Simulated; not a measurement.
**AsH₃O (triplet): one geometry, many settings**

Aim: run AsH₃O (triplet) at one geometry under a spread of methods and options, and see what each costs and gives.

Method: the settings change from run to run; program: unnamed code, Gaussian basis.

16 further runs of the same task are left out: 5 for a known fault of the program, 4 that didn't finish, 7 set aside as unsound or not needed.

### Step 1. The geometry

The geometry is a PBE0/def2-TZVP stationary point (not a proven minimum) of the parent state, kept for this charge and spin. No spin-orbit coupling is included. The filled d shell of As may be among the frozen orbitals whatever the setting's name suggests; the logs give the count.

5 atoms, charge 0, spin multiplicity 3.

Atoms are counted from 1 here; the program's logs count them from 0.

Bond lengths: O1–As2 1.802 Å, O1–H3 0.960 Å, As2–H4 1.528 Å, As2–H5 1.528 Å. Angles: As2–O1–H3 107.7°, O1–As2–H4 95.9°, O1–As2–H5 95.9°, H4–As2–H5 91.3°.

### Step 2. MP2 on ROHF/cc-pVDZ

in.yaml reads:

```yaml
crystal:
  periodic: [false, false, false]
  atoms:
    - {symbol: O, position_ang: [0.000000, 0.168214, 1.466234]}
    - {symbol: As, position_ang: [0.000000, -0.052729, -0.321929]}
    - {symbol: H, position_ang: [0.000000, -0.703437, 1.868656]}
    - {symbol: H, position_ang: [1.092352, 0.976364, -0.606637]}
    - {symbol: H, position_ang: [-1.092352, 0.976364, -0.606637]}
basis:
  gaussian: {orbitals: cc-pVDZ}
magnetization: {spin_polarized: false, initial_magnetization: 2}
correlation: {method: mp2, electrons: outside_noble_gas}
scf: {lower_state_search: off}
output: {forces: true}
```

Command:

```
$ dft run in.yaml --threads 1 --pin off --events-out ev --progress --plain --max-ram 2393MiB
```

The program printed, cut to the lines that bear on the results:

```text
Functional definition: HF
  name "HF"
  cite "Fock, Z. Phys. 61, 126 (1930) doi:10.1007/BF01340294"
  parent pbe
[...]
586 factors; integrals over basis functions are off by at most 1.4e-3 eV
[...]
mean field -62874.34219103 eV, -2310.5894577606 hartree, gradient 2.1e-6 eV, S^2 2.000000; 0 other end points of the search recorded, 0 dependent functions left out
15 core orbitals not correlated: weight in the atoms' cores, before any rotation towards them, 0.999 or more for the frozen orbitals, at most 0.001 for the correlated occupied ones
reference -62874.34219103 eV, -2310.5894577606 hartree; 8, 6 occupied and 33, 35 virtual orbitals, 586 factors
second order -8.18570047 eV of doubles, -0.09982242 eV of singles
[...]
Total energy: -62882.62771392 eV, -2310.8939451106 hartree
Atom 0 at     0.000000     0.168214     1.466234 Å, force     0.000000     1.005879     2.679118 eV/Å
Atom 1 at     0.000000    -0.052729    -0.321929 Å, force    -0.000000     1.432055    -3.569937 eV/Å
Atom 2 at     0.000000    -0.703437     1.868656 Å, force    -0.000000    -0.843279     0.656778 eV/Å
Atom 3 at     1.092352     0.976364    -0.606637 Å, force     0.488073    -0.797328     0.117020 eV/Å
Atom 4 at    -1.092352     0.976364    -0.606637 Å, force    -0.488073    -0.797328     0.117020 eV/Å
Dipole moment:     0.000000    -0.276153    -0.118255 e Å
Checks for a lower state left out: starts, cluster_reference, orbital_swaps, neighbouring_geometries, increment
```

Run time: 4.4 s. Hardware: 1 thread of AMD EPYC, shared host.

### Step 3. CCSD on UHF/6-31G

in.yaml, as its differences from that of step 2:

```diff
@@ -9,6 +9,5 @@
 basis:
-  gaussian: {orbitals: cc-pVDZ}
-magnetization: {spin_polarized: false, initial_magnetization: 2}
-correlation: {method: mp2, electrons: outside_noble_gas}
+  gaussian: {orbitals: 6-31G}
+magnetization: {spin_polarized: true, initial_magnetization: 2}
+correlation: {method: ccsd, electrons: all}
 scf: {lower_state_search: off}
-output: {forces: true}
```

Launched as before.

The program printed, cut to the lines that bear on the results:

```text
Functional definition: HF
  name "HF"
  cite "Fock, Z. Phys. 61, 126 (1930) doi:10.1007/BF01340294"
  parent pbe
[...]
424 factors; integrals over basis functions are off by at most 3.0e-4 eV
[...]
mean field -62864.47292320 eV, -2310.2267688574 hartree, gradient 3.3e-6 eV, S^2 2.019046; 0 other end points of the search recorded, 0 dependent functions left out
reference -62864.47292320 eV, -2310.2267688574 hartree; 23, 21 occupied and 21, 23 virtual orbitals, 424 factors
second order -10.40772965 eV of doubles, -0.00000000 eV of singles
cycle   1  -9.97702367 eV  change    4.3e-1 eV  update   8.3e-2
[...]
cycle  11  -10.43528344 eV  change   -2.5e-5 eV  update   2.9e-5
Total energy: -62874.90820664 eV, -2310.6102584506 hartree
Checks for a lower state left out: stability, starts, cluster_reference, orbital_swaps, neighbouring_geometries, increment
```

It took 5.5 s on 1 thread of AMD EPYC, shared host.

From the report: ⟨S²⟩ of the determinant 2.019 (pure triplet: 2.00); correlation -10.4353 eV; T1 0.012; largest double amplitude 0.04.

### Step 4. NEVPT4(SD)(2,4)/STO-3G

in.yaml, as its differences from that of step 3:

```diff
@@ -9,5 +9,4 @@
 basis:
-  gaussian: {orbitals: 6-31G}
-magnetization: {spin_polarized: true, initial_magnetization: 2}
-correlation: {method: ccsd, electrons: all}
-scf: {lower_state_search: off}
+  gaussian: {orbitals: STO-3G}
+magnetization: {spin_polarized: false, initial_magnetization: 2}
+correlation: {method: fic_nevpt4_sd, electrons: all, active_space: {window: {electrons: 2, orbitals: 4}}}
```

The command is unchanged.

The program printed, cut to the lines that bear on the results:

```text
Functional definition: HF
  name "HF"
  cite "Fock, Z. Phys. 61, 126 (1930) doi:10.1007/BF01340294"
  parent pbe
[...]
295 factors; integrals over basis functions are off by at most 3.2e-5 eV
[...]
mean field -62167.42779452 eV, -2284.6108328527 hartree, gradient 2.4e-6 eV, S^2 2.000000; 7 other end points of the search recorded, 0 dependent functions left out
reference -62167.42779452 eV, -2284.6108328527 hartree; 23, 21 occupied and 3, 5 virtual orbitals, 295 factors
state -62167.42819346 eV, -2284.6108475132 hartree
state -62167.42819346 eV, -2284.6108475132 hartree; corrected -62169.34617092 eV, -2284.6813318849 hartree
state -62167.10539667 eV, -2284.5989849502 hartree
state -62167.10539667 eV, -2284.5989849502 hartree; corrected -62169.20313994 eV, -2284.6760755934 hartree
state -62167.42819346 eV, -2284.6108475132 hartree; corrected -62169.34617092 eV, -2284.6813318849 hartree
WARN: 2 active orbitals are nearly empty or full. The corrections depend on them more than the energy does, and are more stable in an active space without them
Total energy: -62169.34617092 eV, -2284.6813318849 hartree
```

It took 4.6 s on 1 thread of AMD EPYC, shared host.

From the report: 8 determinants; active occupations 1.00, 1.00, 0.00, 0.00. The report marks this result as in doubt.

### Step 5. CCSD(T) on ROHF/STO-3G

in.yaml, as its differences from that of step 4:

```diff
@@ -9,4 +9,5 @@
 basis:
-  gaussian: {orbitals: STO-3G}
+  gaussian: {orbitals: STO-3G, fitting: {mean_field: def2-universal-jkfit}}
 magnetization: {spin_polarized: false, initial_magnetization: 2}
-correlation: {method: fic_nevpt4_sd, electrons: all, active_space: {window: {electrons: 2, orbitals: 4}}}
+correlation: {method: ccsd_t, electrons: outside_noble_gas}
+output: {forces: true}
```

The command is unchanged.

The program printed, cut to the lines that bear on the results:

```text
Functional definition: HF
  name "HF"
  cite "Fock, Z. Phys. 61, 126 (1930) doi:10.1007/BF01340294"
  parent pbe
[...]
397 factors; integrals over basis functions are off by at most 1.7e-2 eV
[...]
mean field -62167.43506652 eV, -2284.6111000935 hartree, gradient 1.9e-6 eV, S^2 2.000000; 8 other end points of the search recorded, 0 dependent functions left out
[...]
determinant -62167.43506652 eV, -2284.6111000935 hartree, with singles and doubles -62169.45809942 eV, -2284.6854451813 hartree
determinant -62167.11243524 eV, -2284.5992436126 hartree, with singles and doubles -62169.36361857 eV, -2284.6819730741 hartree
determinant -62164.95250899 eV, -2284.5198677872 hartree, with singles and doubles -62167.67458640 eV, -2284.6199022869 hartree
determinant -62167.43506652 eV, -2284.6111000935 hartree, with singles and doubles -62169.45829772 eV, -2284.6854524690 hartree
[...]
reference -62167.43506652 eV, -2284.6111000935 hartree; 8, 6 occupied and 3, 5 virtual orbitals, 397 factors
second order -1.30211490 eV of doubles, -0.03993944 eV of singles
cycle   1  -2.02323442 eV  change   -3.2e-6 eV  update   2.1e-6
[...]
cycle   4  -2.02323621 eV  change    1.3e-6 eV  update   3.3e-7
perturbative correction -0.01353593 eV, -0.0004974364 hartree
[...]
Total energy: -62169.47183866 eV, -2284.6859500892 hartree
Atom 0 at     0.000000     0.168214     1.466234 Å, force    -0.000000     7.692791     9.609380 eV/Å
Atom 1 at     0.000000    -0.052729    -0.321929 Å, force    -0.000000    -1.796110   -14.528892 eV/Å
Atom 2 at     0.000000    -0.703437     1.868656 Å, force     0.000000    -5.215989     2.775367 eV/Å
Atom 3 at     1.092352     0.976364    -0.606637 Å, force    -0.527818    -0.340347     1.072073 eV/Å
Atom 4 at    -1.092352     0.976364    -0.606637 Å, force     0.527818    -0.340347     1.072073 eV/Å
Dipole moment:     0.000000     0.006676     0.658961 e Å
```

It took 7 s on 1 thread of AMD EPYC, shared host.

From the report: correlation -2.0368 eV; T1 0.014; largest double amplitude 0.07.

### Step 6. MP2 on UHF/cc-pVDZ

in.yaml, as its differences from that of step 5:

```diff
@@ -9,5 +9,5 @@
 basis:
-  gaussian: {orbitals: STO-3G, fitting: {mean_field: def2-universal-jkfit}}
-magnetization: {spin_polarized: false, initial_magnetization: 2}
-correlation: {method: ccsd_t, electrons: outside_noble_gas}
-output: {forces: true}
+  gaussian: {orbitals: cc-pVDZ}
+magnetization: {spin_polarized: true, initial_magnetization: 2}
+correlation: {method: mp2, electrons: outside_noble_gas}
+accuracy: high
```

Same command.

The program printed, cut to the lines that bear on the results:

```text
Functional definition: HF
  name "HF"
  cite "Fock, Z. Phys. 61, 126 (1930) doi:10.1007/BF01340294"
  parent pbe
[...]
1216 factors; integrals over basis functions are off by at most 4.5e-9 eV
[...]
mean field -62874.52892744 eV, -2310.5963201969 hartree, gradient 2.4e-8 eV, S^2 2.018996; 5 other end points of the search recorded, 0 dependent functions left out
15 core orbitals not correlated: weight in the atoms' cores, before any rotation towards them, 0.999 or more for the frozen orbitals, at most 0.001 for the correlated occupied ones
reference -62874.52892744 eV, -2310.5963201969 hartree; 8, 6 occupied and 33, 35 virtual orbitals, 1216 factors
second order -8.03011327 eV of doubles, -0.00000000 eV of singles
Total energy: -62882.55904071 eV, -2310.8914214167 hartree
```

Run time: 9.5 s. Hardware: 1 thread of AMD EPYC, shared host.

From the report: ⟨S²⟩ of the determinant 2.019 (pure triplet: 2.00).

### Step 7. CCSD/cc-pVDZ

in.yaml, as its differences from that of step 6:

```diff
@@ -10,4 +10,6 @@
   gaussian: {orbitals: cc-pVDZ}
-magnetization: {spin_polarized: true, initial_magnetization: 2}
-correlation: {method: mp2, electrons: outside_noble_gas}
+magnetization: {spin_polarized: false, initial_magnetization: 2}
+hamiltonian: {xc: {name: PBE}, pseudopotentials: {relativity: scalar}}
+correlation: {method: ccsd, electrons: outside_noble_gas}
 accuracy: high
+scf: {lower_state_search: off}
```

The command is unchanged.

The program printed, cut to the lines that bear on the results:

```text
Functional definition: PBE
  name "PBE"
  cite "Perdew, Burke & Ernzerhof, Phys. Rev. Lett. 77, 3865 (1996) doi:10.1103/PhysRevLett.77.3865"
  parent pbe
[...]
1212 factors; integrals over basis functions are off by at most 4.5e-9 eV
[...]
mean field -63449.19807662 eV, -2331.7150219045 hartree, gradient 2.3e-8 eV, S^2 2.000000; 0 other end points of the search recorded, 0 dependent functions left out
15 core orbitals not correlated: weight in the atoms' cores, before any rotation towards them, 0.999 or more for the frozen orbitals, at most 0.001 for the correlated occupied ones
reference -63402.65369814 eV, -2330.0045475444 hartree; 8, 6 occupied and 33, 35 virtual orbitals, 1212 factors
second order -8.83393329 eV of doubles, -0.57677947 eV of singles
cycle   1  -9.13675145 eV  change    2.7e-1 eV  update   9.7e-2
[...]
cycle  27  -9.55773274 eV  change  -7.1e-10 eV  update   1.0e-9
Total energy: -63412.21143088 eV, -2330.3557877440 hartree
Relativity: scalar
Checks for a lower state left out: stability, starts, cluster_reference, orbital_swaps, neighbouring_geometries, increment
```

Run time: 14 s. Hardware: 1 thread of AMD EPYC, shared host.

From the report: correlation -9.5577 eV; T1 0.028; largest double amplitude 0.04. The orbitals are Kohn-Sham ones, so correlation energy and T1 don't compare with those on Hartree-Fock orbitals.

### Step 8. The runs in one table

Where basis and cores are those of an earlier UCCSDT(Q)/cc-pVDZ run (-62883.5304 eV), and the state is the same kind, the miss against it is given. † marks a result that the program doubts.

```
                                         level         correlated  functions  energy (eV)  from UCCSDT(Q) (meV)   time
                           MP2 on ROHF/cc-pVDZ  outside noble gas         56  -62882.6277                 902.7  4.4 s
                             CCSD on UHF/6-31G                all         44  -62874.9082                        5.5 s
                      NEVPT4(SD)(2,4)/STO-3G †                all         26  -62169.3462                        4.6 s
                        CCSD(T) on ROHF/STO-3G  outside noble gas         26  -62169.4718                          7 s
                            MP2 on UHF/cc-pVDZ  outside noble gas         56  -62882.5590                 971.3  9.5 s
CCSD/cc-pVDZ (on PBE orbitals, relativity set)  outside noble gas         56  -63412.2114                         14 s
```

### Step 9. Outcome

```
quantity                                                 value
    runs                                                     6
quickest                            MP2 on ROHF/cc-pVDZ, 4.4 s
 slowest  CCSD/cc-pVDZ (on PBE orbitals, relativity set), 14 s
```

Total energies in different bases, with other cores or another treatment of relativity can't be set against each other. CCSD/cc-pVDZ (on PBE orbitals, relativity set) took 3 times as long as MP2 on ROHF/cc-pVDZ; the jobs differ in more than the method. Among the correlated runs with a miss given, it spans +903 to +971 meV.
